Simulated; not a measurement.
# AlCu: how settings move the results, part 2 of 2

Aim, for AlCu: test the functional.

DFT PBE, scalar-relativistic, plane waves, PAW for the base; runs at other levels say so in their headings and inputs. Steps at another level of theory say so in their titles or inputs.

## (5) Functional set to r2SCAN

File input.yaml:

```yaml
crystal:
  lattice:
    - [6.0326693261, -2.0525, 0.0]
    - [6.0326693261, 2.0525, 0.0]
    - [-3.9605040429, 0.0, 5.6660371475]
  atoms:
    - { symbol: Al, position: [0.5, 0.5, 0.5] }
    - { symbol: Al, position: [0.155, 0.155, 0.853] }
    - { symbol: Al, position: [0.845, 0.845, 0.147] }
    - { symbol: Al, position: [0.382, 0.382, 0.777] }
    - { symbol: Al, position: [0.618, 0.618, 0.223] }
    - { symbol: Cu, position: [0.0, 0.0, 0.0] }
    - { symbol: Cu, position: [0.256, 0.256, 0.272] }
    - { symbol: Cu, position: [0.744, 0.744, 0.728] }
    - { symbol: Cu, position: [0.109, 0.109, 0.446] }
    - { symbol: Cu, position: [0.891, 0.891, 0.554] }
basis:
  ecutwfc: 500
kpoints:
  mp_grid: { grid: [10, 10, 10] }
hamiltonian:
  xc: r2scan
scf:
  occupations: { method: gaussian, width: 0.1 }
output:
  forces: true
  stress: true
  eigenvalues: true
  write_density: true
  write_potential: true
  elf: true
  volumetric_format: npy
```

Started as:

```bash
$ dft run input.yaml --threads 2 --pin off --max-ram 5120MiB --backend cpu --events-out ev --progress --plain --runs-dir out
```

The log of the run:

```text
Warning: RAYON_NUM_THREADS=2 ignored (pool sized by the plan → 2); use --threads N
Engine: dft, x86_64-unknown-linux-gnu
Pseudopotentials: kind: paw
Pseudopotential: Al, paw, valence charge 3, recommended cutoff 500 eV (meta_gga), Al.paw
Pseudopotential: Cu, paw, valence charge 19, recommended cutoff 500 eV (meta_gga), Cu.paw
Functional definition: r2SCAN
  parameter k0 = 0.174
  parameter k1 = 0.065
  parameter a1 = 4.9479
  exchange = r2scan_x(k0 = k0, k1 = k1, a1 = a1)
  correlation = r2scan_c
Crystal: 10 atoms, lattice volume = 140.314 Å³
Basis set: ecut = 500 eV, 3585 PW (Γ), exchange–correlation on 192×192×216 points (64 copies of the dense FFT grid, shifted against one another)
Bands: 66, of which v1, the nominal top of the filled ones, is band 55 counted from 1 (54 counted from 0)
Symmetry: 4 space group operations
Space group: C2/m (ITA 12), of the structure as read, at distance tolerance 5.2e-5 Å
k-points: 282 of 1000
Non-local potential: Al, projectors of the file, l = 0: 2, l = 1: 2, l = 2: 1
Non-local potential: Cu, projectors of the file, l = 0: 3, l = 1: 2, l = 2: 3, l = 3: 1
PAW form: soft (Blöchl's): semilocal exchange-correlation on the pseudo side does not see the compensation charge
PAW frozen core: Al, regenerated for the run's functional (the file was generated under x = pbe(κ = 0.804, μ = 0.2195149727645171), c = pbe(β = 0.06672455060314922))
PAW frozen core: Cu, regenerated for the run's functional (the file was generated under x = pbe(κ = 0.804, μ = 0.2195149727645171), c = pbe(β = 0.06672455060314922))
PAW one-centre angular grid: Al, 302 points (default); XC on 160 Gauss nodes
PAW one-centre angular grid: Cu, 590 points (default); XC on 160 Gauss nodes
Initial density: superposition of atomic densities (neutral atoms: chi_scale 0, normalization atom), corrected by the library's trained network
Initial wavefunctions: pseudopotential atomic-orbital guess
Functional: x = r2scan, c = r2scan; τ floored in thin density (d = 2e-4 eV/Å³)
SCF iter   1: F=—  HF=-35860.602888 eV  |F-HF|=—  |Δ(HF+E_count)|=         —  Δρ=3.09e-2  dr2=9.10e-1  dr2_τ=2.73e-2  ethr=1.77e-3  ⟨swp⟩=6.9  Hψ=74914  notcnv=0  defer=281
preconditioner: auto → Kerker (q_TF=auto, 2.620 Å⁻¹)  [metal: Δε(μ)=0.010 eV  Ē_g=8.051 eV  σ=0.100 eV  W_gap=0.05  n_scr=46 (ndim 8)  ℏωp=26.2 eV  f_vac=0.000  D(μ)=1.64/eV (n_scr^D=6)]
SCF iter   2: F=—  HF=-35860.632413 eV  |F-HF|=—  |Δ(HF+E_count)|=   2.95e-2  Δρ=1.85e-2  dr2=2.29e-1  dr2_τ=5.58e-3  ethr=8.27e-4  ⟨swp⟩=2.0  Hψ=32093  notcnv=0  defer=1165
SCF iter   3: F=—  HF=-35860.534105 eV  |F-HF|=—  |Δ(HF+E_count)|=   9.83e-2  Δρ=6.02e-3  dr2=5.82e-2  dr2_τ=1.63e-4  ethr=2.08e-4  ⟨swp⟩=2.7  Hψ=33138  notcnv=0  defer=1165
SCF iter   4: F=—  HF=-35860.520514 eV  |F-HF|=—  |Δ(HF+E_count)|=   1.36e-2  Δρ=1.35e-3  dr2=3.08e-3  dr2_τ=2.31e-5  ethr=5.29e-5  ⟨swp⟩=1.0  Hψ=21519  notcnv=0  defer=1165
SCF iter   5: F=—  HF=-35860.522280 eV  |F-HF|=—  |Δ(HF+E_count)|=   1.77e-3  Δρ=2.42e-3  dr2=5.72e-3  dr2_τ=2.73e-5  ethr=2.80e-6  ⟨swp⟩=2.0  Hψ=32984  notcnv=0  defer=1165
SCF iter   6: F=—  HF=-35860.521247 eV  |F-HF|=—  |Δ(HF+E_count)|=   1.03e-3  Δρ=4.23e-4  dr2=4.49e-4  dr2_τ=2.39e-6  ethr=2.80e-6  ⟨swp⟩=2.0  Hψ=25940  notcnv=0  defer=1165
SCF iter   7: F=—  HF=-35860.521161 eV  |F-HF|=—  |Δ(HF+E_count)|=   8.59e-5  Δρ=2.94e-4  dr2=1.16e-4  dr2_τ=2.65e-7  ethr=4.08e-7  ⟨swp⟩=2.2  Hψ=26960  notcnv=0  defer=1165
SCF iter   8: F=—  HF=-35860.521163 eV  |F-HF|=—  |Δ(HF+E_count)|=   2.33e-6  Δρ=1.71e-4  dr2=3.05e-5  dr2_τ=1.34e-7  ethr=1.05e-7  ⟨swp⟩=2.0  Hψ=26902  notcnv=0  defer=1165
SCF iter   9: F=—  HF=-35860.521189 eV  |F-HF|=—  |Δ(HF+E_count)|=   2.56e-5  Δρ=9.82e-5  dr2=9.63e-6  dr2_τ=4.70e-8  ethr=2.77e-8  ⟨swp⟩=2.0  Hψ=32924  notcnv=0  defer=1165
SCF iter  10: F=—  HF=-35860.521188 eV  |F-HF|=—  |Δ(HF+E_count)|=   1.12e-6  Δρ=2.60e-5  dr2=1.04e-6  dr2_τ=7.26e-9  ethr=8.76e-9  ⟨swp⟩=2.0  Hψ=23930  notcnv=0  defer=1165
SCF iter  11: F=—  HF=-35860.521188 eV  |F-HF|=—  |Δ(HF+E_count)|=   1.26e-7  Δρ=1.63e-5  dr2=2.93e-7  dr2_τ=1.98e-9  ethr=9.43e-10  ⟨swp⟩=2.0  Hψ=27194  notcnv=0  defer=1165
SCF iter  12: F=-35860.521188 eV  HF=-35860.521188 eV  |F-HF|=4.23e-8  |Δ(HF+E_count)|=   5.78e-8  Δρ=8.55e-6  dr2=6.21e-8  dr2_τ=5.61e-10  ethr=9.09e-11  ⟨swp⟩=14.0  Hψ=128140  notcnv=0
SCF 1 converged in 12 iterations: F = -35860.521188 eV  dr2 = 6.21e-8
SCF converged after 12 iterations
Free energy (F): -35860.521188 eV
Harris-Foulkes:  -35860.521188 eV  (|F-HF|=4.23e-8)
Internal energy: -35860.512776 eV  (E = F + TS)
E sigma→0 (E₀):  -35860.516982 eV
Entropy (-TS):   -0.008412 eV (-0.841 meV/atom)
Fermi energy:    11.903893 eV
--- Per-component energies (eV) ---
  E_band       = -2372.765257
  E_kinetic    = 1614.279276
  E_local      = -28344.619027  (includes V_loc(G=0)·N_el)
  E_nonlocal   = 2003.010881
  E_hartree    = 12764.828839
  E_xc         = -606.665954
  E_vxc        = -787.552710  (∫ρ·V_xc dr)
  E_paw        = -10738.673406  (= ΣΔE_a)
  E_vpaw       = -2440.643568  (= ΣTr[D̂ρ^β])
  E_aug_tail   = 0.000720  (compensation charges beyond the density's cutoff)
  E_vtau       = 53.058510  (kinetic-family band-sum trace: ∫τ·v_τ [+ j·A + Jᵃ·Aᵃ] dr)
  E_ewald      = -12550.868025
  E_core_change = -1.806080  (= ΣΔE_core)
  E_smearing   = -0.008412  (= −TS)
  E_closure    = -0.000000  (closes the sum)
  Σ components = -35860.521188   (vs F -35860.521188, Δ=0.00e0)
--- Forces (eV/Å), atoms counted from 1 ---
  atom   1  Al     0.00000000     0.00000000    -0.00000000
  atom   2  Al     0.13651939     0.00000000    -0.29870384
  atom   3  Al    -0.13651939    -0.00000000     0.29870384
  atom   4  Al    -0.05642046     0.00000000    -0.67621821
  atom   5  Al     0.05642046    -0.00000000     0.67621821
  atom   6  Cu     0.00000000     0.00000000     0.00000000
  atom   7  Cu     0.09219896    -0.00000000     0.27665452
  atom   8  Cu    -0.09219896     0.00000000    -0.27665452
  atom   9  Cu     0.08716291     0.00000000     0.05431333
  atom  10  Cu    -0.08716291    -0.00000000    -0.05431333
  max |Σ_I F_I| component: 5.55e-17 eV/Å
--- Stress (GPa, compression-positive) ---
       -3.354447       0.000000       0.778624
        0.000000      -3.312695       0.000000
        0.778624       0.000000      -2.297079
  P = ⅓ Tr σ = -2.9881 GPa (-29.881 kbar)
--- Band table (eV; the first three rows and the last of 282) ---
  k-point 0: bands = ["-105.7380", "-105.7247", "-105.7245", "-105.5677", "-105.5676", "-61.6114", "-61.5676", "-61.5574", "-61.5224", "-61.5221", "-61.5106", "-61.5095", "-61.5076", "-61.4948", "-61.3942", "-61.3939", "-61.3783", "-61.3749", "-61.3602", "-61.3584", "0.5331", "4.7558", "4.8548", "5.2008", "5.2735", "6.0823", "6.1804", "6.7476", "6.9005", "6.9882", "7.0795", "7.2343", "7.3025", "7.3041", "7.3562", "7.5380", "7.6113", "7.7406", "7.7587", "7.8234", "7.9014", "7.9737", "8.1393", "8.1794", "8.2773", "8.3348", "8.5068", "8.5687", "8.9343", "9.0885", "9.2149", "9.5546", "11.3782", "11.6374", "12.6131", "13.1795", "13.3324", "14.0500", "14.0696", "14.1096", "15.3627", "15.9393", "18.3818", "18.3896", "18.4400", "18.8568"]
  k-point 1: bands = ["-105.7380", "-105.7248", "-105.7245", "-105.5677", "-105.5676", "-61.6114", "-61.5676", "-61.5574", "-61.5224", "-61.5221", "-61.5106", "-61.5095", "-61.5076", "-61.4949", "-61.3942", "-61.3939", "-61.3783", "-61.3750", "-61.3602", "-61.3584", "0.5824", "4.2340", "4.7656", "5.3876", "5.5356", "6.0152", "6.3562", "6.7591", "6.8763", "6.9883", "7.1344", "7.2319", "7.3023", "7.3109", "7.3633", "7.5135", "7.5516", "7.6911", "7.7717", "7.9019", "7.9376", "7.9873", "8.1527", "8.2054", "8.2881", "8.3446", "8.4956", "8.5565", "8.9159", "9.1189", "9.2008", "9.7569", "11.1597", "11.9090", "12.4350", "12.8714", "13.3118", "13.7585", "14.2788", "14.3283", "15.6503", "16.2763", "17.4387", "17.8739", "18.2573", "18.5031"]
  k-point 2: bands = ["-105.7380", "-105.7248", "-105.7245", "-105.5677", "-105.5676", "-61.6114", "-61.5678", "-61.5573", "-61.5224", "-61.5221", "-61.5104", "-61.5094", "-61.5077", "-61.4950", "-61.3942", "-61.3939", "-61.3782", "-61.3751", "-61.3602", "-61.3585", "0.7296", "3.5465", "4.5935", "5.4173", "5.7196", "6.2948", "6.5237", "6.7928", "6.8425", "7.0484", "7.2029", "7.2238", "7.2969", "7.2997", "7.4311", "7.4318", "7.4780", "7.6072", "7.8424", "7.9674", "7.9700", "8.0199", "8.1939", "8.2932", "8.3137", "8.3829", "8.4675", "8.5215", "8.8481", "9.0559", "9.5629", "10.1749", "10.9275", "11.9269", "12.1536", "12.5053", "13.1584", "13.8046", "14.2405", "14.9350", "15.8848", "16.3375", "16.9551", "16.9612", "17.5490", "17.9308"]
  k-point 281: bands = ["-105.7380", "-105.7248", "-105.7245", "-105.5677", "-105.5676", "-61.6114", "-61.5676", "-61.5574", "-61.5224", "-61.5221", "-61.5106", "-61.5095", "-61.5077", "-61.4948", "-61.3941", "-61.3940", "-61.3778", "-61.3755", "-61.3602", "-61.3584", "1.6847", "1.8185", "4.4922", "4.8931", "6.3940", "6.6532", "6.6686", "6.8599", "6.9608", "6.9882", "7.0877", "7.3175", "7.3408", "7.3741", "7.4325", "7.5559", "7.6280", "7.7226", "7.7712", "7.7931", "7.9076", "8.1023", "8.1263", "8.1958", "8.2124", "8.2641", "8.5808", "8.5826", "8.8142", "9.7515", "10.2437", "10.7439", "11.4206", "11.6737", "11.9748", "12.7960", "12.8942", "13.4217", "13.5623", "13.6335", "15.3707", "15.8343", "16.4994", "16.8223", "17.8135", "18.3207"]
```

It took 2.6 min on 2 threads of AMD EPYC 7R13 (Zen 3), shared host; peak memory 2.4 GiB.

Axes a, b and c in the maps are those of this run's conventional cell (a, b, c = 12.065, 4.105, 6.913 Å).

Density in a lattice plane of the grid's cell (edges 12.07 and 6.91 Å, at 0.000 of the third edge), which holds Al and Cu.

Ten even steps from '0' (0.05 e/Å³) to '9' (70.00 e/Å³):
```
000000000000000000000001
000000000000000000000000
000000000000000001710000
000000000000000002100000
000000000000000000000350
000300000000000000000300
005300000000000000000000
000000120000000000000000
000001710000000000000000
000000000000000000000000
010000000000000000000000
910000000000000000000001
```
Columns run along the first of these edges and rows up along the second, over one cell in 24 and 12 even steps from the bottom left corner. Atoms in the plane (fractional): Al at (0.50, 0.50), Al at (0.16, 0.85), Al at (0.85, 0.15), Al at (0.38, 0.78), Al at (0.62, 0.22), Cu at (0.00, 0.00), Cu at (0.26, 0.27), Cu at (0.74, 0.73), Cu at (0.11, 0.45), Cu at (0.89, 0.55).

ELF in the same plane.

Values, 6 rows by 12 columns:
```
0.25 0.46 0.07 0.48 0.31 0.02 0.32 0.10 0.36 0.23 0.16 0.18
0.24 0.50 0.38 0.51 0.09 0.53 0.45 0.56 0.20 0.44 0.25 0.24
0.27 0.26 0.28 0.30 0.30 0.59 0.08 0.59 0.30 0.30 0.28 0.26
0.24 0.24 0.25 0.44 0.20 0.56 0.45 0.53 0.09 0.51 0.38 0.50
0.25 0.18 0.16 0.23 0.36 0.10 0.32 0.02 0.31 0.48 0.07 0.46
0.93 0.19 0.66 0.59 0.12 0.36 0.79 0.36 0.12 0.59 0.66 0.19
```
Columns run along the first of these edges and rows up along the second, over one cell in 12 and 6 even steps from the bottom left corner. Atoms in the plane (fractional): Al at (0.50, 0.50), Al at (0.16, 0.85), Al at (0.85, 0.15), Al at (0.38, 0.78), Al at (0.62, 0.22), Cu at (0.00, 0.00), Cu at (0.26, 0.27), Cu at (0.74, 0.73), Cu at (0.11, 0.45), Cu at (0.89, 0.55).

Both are smooth fields of the valence electrons: close to the nuclei they are not physical.

The highest ELF values outside the cores: 0.79 on the Al–Al line, 1.4 Å from Al; 0.68 beside Al, off the lines to its neighbours, 1.0 Å from Al; 0.66 on the Al–Cu line, 0.9 Å from Al.

Result: -3586.0517 eV/atom at zero smearing, pressure -2.99 GPa, largest force 0.679 eV/Å and no gap on the mesh.

## (6) The sweep of the functional side by side

The atoms stay where they are; pressure is positive in compression.

```csv
functional,mesh,cutoff (eV),gap on the mesh (eV),pressure (GPa),largest force (eV/Å),CPU time,time against the first
PBE,10×10×10,420,metal,0.7,0.591,2.1 min,1
LDA,10×10×10,420,metal,-7.4,0.661,97 s,0.79
PBEsol,10×10×10,420,metal,-3.6,0.642,1.7 min,0.81
r2SCAN,10×10×10,500,metal,-3.0,0.679,5.2 min,2.5
```

Times: CPU seconds on a shared machine, a rough guide.

## (7) Results

The summary covers parts 1 to 2.

| quantity | value |
| --- | --- |
| gap on the mesh (eV) by functional | PBE: metal; LDA: metal; PBEsol: metal; r2SCAN: metal |

No run finds a gap on its mesh. At this one cell the pressure rises in the order LDA, PBEsol, r2SCAN, PBE: the lower it is, the smaller the cell that the functional prefers. The listed cell is far from this method's equilibrium (0.7 GPa, forces up to 0.59 eV/Å), so its values are not those of the relaxed crystal.
